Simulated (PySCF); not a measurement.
**InH3 (SMILES [InH3]) at PBE/LANL2DZ (core potential)**

What is the energy change on altering one bond length of InH3 at PBE/LANL2DZ (core potential)? The job is set up through a Python script.

The calculation is run with PySCF 2.14.0.

7 further runs of the same task are left out: 7 set aside as unsound or not needed.

## (1) The system as given

InH3 has 4 atoms, charge 0, and is taken as a singlet. SMILES: `[InH3]`. Geometry: relaxed at PBE0-D4/def2-TZVP.

Bond lengths: In1–H2 1.724 Å, In1–H3 1.724 Å, In1–H4 1.724 Å. Angles: H2–In1–H3 120.0°, H2–In1–H4 120.0°, H3–In1–H4 120.0°.

## (2) The energy at PBE/LANL2DZ (core potential)

calc.py reads:

```python
# [InH3]
from pyscf import gto, dft

molecule = gto.M(
    atom='In 0.013900 -0.015100 -0.005100; H 0.415500 1.516000 0.678200; H -1.095600 -0.107300 -1.321400; H 0.721800 -1.454000 0.628000',
    verbose=4,
    spin=0,
    max_memory=1860,
    basis='lanl2dz',
    ecp={'In': 'lanl2dz'},
)

calc0 = dft.RKS(molecule, xc='pbe')
calc0.conv_tol = 1e-10
calc0.grids.level = 5
calc0.kernel()
if not calc0.converged:
    calc0 = calc0.newton().run(calc0.mo_coeff, calc0.mo_occ)

energy = calc0.e_tot
print('Final energy', energy)
```

On the command line:

```bash
$ OMP_NUM_THREADS=1 python calc.py
```

What it wrote:

```text
PySCF version 2.14.0

[INPUT] num. atoms = 4
[INPUT] num. electrons = 6
[INPUT] charge = 0
[INPUT] spin (= nelec alpha-beta = 2S) = 0
[INPUT] symmetry False subgroup None
[INPUT] Mole.unit = angstrom
[INPUT] Symbol           X                Y                Z      unit          X                Y                Z       unit  Magmom
[INPUT]  1 In     0.013900000000  -0.015100000000  -0.005100000000 AA    0.026267193131  -0.028534864481  -0.009637603235 Bohr   0.0
[INPUT]  2 H      0.415500000000   1.516000000000   0.678200000000 AA    0.785181204757   2.864824804841   1.281612257680 Bohr   0.0
[INPUT]  3 H     -1.095600000000  -0.107300000000  -1.321400000000 AA   -2.070383942073  -0.202767613166  -2.497084101000 Bohr   0.0
[INPUT]  4 H      0.721800000000  -1.454000000000   0.628000000000 AA    1.364004316711  -2.747661785118   1.186748006227 Bohr   0.0

nuclear repulsion = 3.29409524791576
number of shells = 10
number of NR pGTOs = 24
number of NR cGTOs = 14
basis = lanl2dz
ecp = {'In': 'lanl2dz'}

******** <class 'pyscf.dft.rks.RKS'> ********
method = RKS
initial guess = minao
damping factor = 0
level_shift factor = 0
DIIS = <class 'pyscf.scf.diis.CDIIS'>
diis_start_cycle = 1
diis_space = 8
diis_damp = 0
SCF conv_tol = 1e-10
SCF conv_tol_grad = None
SCF max_cycles = 50
direct_scf = True
direct_scf_tol = 1e-13
XC library pyscf.dft.libxc version 7.0.0
    S. Lehtola, C. Steigemann, M. J.T. Oliveira, and M. A.L. Marques.,  SoftwareX 7, 1–5 (2018)
XC functionals = pbe
    J. P. Perdew, K. Burke, and M. Ernzerhof.,  Phys. Rev. Lett. 77, 3865 (1996)
    J. P. Perdew, K. Burke, and M. Ernzerhof.,  Phys. Rev. Lett. 78, 1396 (1997)
    J. P. Perdew, K. Burke, and M. Ernzerhof.,  Phys. Rev. Lett. 77, 3865 (1996)
    J. P. Perdew, K. Burke, and M. Ernzerhof.,  Phys. Rev. Lett. 78, 1396 (1997)
radial grids:
    Treutler-Ahlrichs [JCP 102, 346 (1995); DOI:10.1063/1.469408] (M4) radial grids

becke partition: Becke, JCP 88, 2547 (1988); DOI:10.1063/1.454033
pruning grids: <function nwchem_prune>
grids dens level: 5
symmetrized grids: False
atomic radii adjust function: <function treutler_atomic_radii_adjust>
small_rho_cutoff = 0
Set gradient conv threshold to 1e-05
Initial guess from minao.
tot grids = 117952
init E= 5.19596623266613
  HOMO = -0.231826111632946  LUMO = -0.0245855725490287  gap/eV = 5.63930
cycle= 1 E= -3.56416485789018  delta_E= -8.76  |g|= 0.26  |ddm|= 2.18
  HOMO = -0.254370232542056  LUMO = -0.116565173072237  gap/eV = 3.74987
cycle= 2 E= -3.59480849166064  delta_E= -0.0306  |g|= 0.158  |ddm|= 0.864
  HOMO = -0.264329424154837  LUMO = -0.0966007086611643  gap/eV = 4.56413
cycle= 3 E= -3.61036025406161  delta_E= -0.0156  |g|= 0.00307  |ddm|= 0.309
  HOMO = -0.261323490740283  LUMO = -0.0949879114885721  gap/eV = 4.52622
cycle= 4 E= -3.61036775168358  delta_E= -7.5e-06  |g|= 0.000311  |ddm|= 0.00868
  HOMO = -0.261567090033873  LUMO = -0.0952131598949947  gap/eV = 4.52672
cycle= 5 E= -3.61036780908785  delta_E= -5.74e-08  |g|= 2.8e-05  |ddm|= 0.00071
  HOMO = -0.261575217986706  LUMO = -0.0952151839307402  gap/eV = 4.52689
cycle= 6 E= -3.6103678094908  delta_E= -4.03e-10  |g|= 5.56e-06  |ddm|= 4.68e-05
  HOMO = -0.261576216953691  LUMO = -0.0952152032614582  gap/eV = 4.52691
cycle= 7 E= -3.61036780951072  delta_E= -1.99e-11  |g|= 2.61e-07  |ddm|= 1.12e-05
  HOMO = -0.261576191410291  LUMO = -0.0952152043485297  gap/eV = 4.52691
Extra cycle  E= -3.61036780951072  delta_E= -7.99e-15  |g|= 2.27e-07  |ddm|= 8.97e-07
converged SCF energy = -3.61036780951072
Final energy -3.6103678095107243
```

It took 1.8 s on 1 thread of Intel Xeon Platinum 8259CL at 2.50GHz (Skylake/Cascade Lake), shared host; peak memory 0.16 GiB.

## (3) The distorted shape

input.py reads:

```python
from pyscf import gto, dft

system = gto.M(
    atom='''
In      -0.552419       1.136018      -0.511579
H       -0.150819       2.667118       0.171721
H       -1.661919       1.043818      -1.827879
H        0.721800      -1.454000       0.628000
''',
    ecp={'In': 'lanl2dz'},
    basis='lanl2dz',
    max_memory=1860,
    verbose=3,
)

ks = dft.RKS(system, xc='pbe')
ks.grids.level = 5
ks.conv_tol = 1e-10
ks.kernel()
if not ks.converged:
    ks = ks.newton().run(ks.mo_coeff, ks.mo_occ)

e_tot = ks.e_tot
print('E = %.10f Eh' % e_tot)
```

On the command line:

```bash
$ OMP_NUM_THREADS=1 python input.py
```

What it wrote:

```text
converged SCF energy = -3.51685139978556
E = -3.5168513998 Eh
```

It took 2.7 s on 1 thread of Intel Xeon Platinum 8259CL at 2.50GHz (Skylake/Cascade Lake), shared host; peak memory 0.16 GiB.

## (4) What came out

At PBE/LANL2DZ (core potential):

```
                                                          quantity        value
                                         first shape: total energy  -3.61037 Eh
                                        first shape: dipole moment       0.00 D
                                          first shape: HOMO energy     -7.12 eV
                                          first shape: LUMO energy     -2.59 eV
                                        first shape: HOMO–LUMO gap      4.53 eV
                                     distorted shape: total energy  -3.51685 Eh
                                    distorted shape: dipole moment       1.87 D
                                      distorted shape: HOMO energy     -5.43 eV
                                      distorted shape: LUMO energy     -3.23 eV
                                    distorted shape: HOMO–LUMO gap      2.20 eV
energy change with the In1–H4 bond stretched from 1.724 to 3.103 Å     2.545 eV
```

In words: One bond (distorted shape) is far stretched, which a spin-restricted single reference describes badly; a broken-symmetry solution may lie lower. With the In1–H4 bond stretched from 1.724 to 3.103 Å the energy rises by 2.54 eV (246 kJ/mol). The first shape isn't relaxed at this level, so the change isn't measured from a minimum. A restricted reference can't describe the breaking bond well at this length. Mulliken charges (distorted shape) run from -0.10 on H4 to +0.25 on In1.
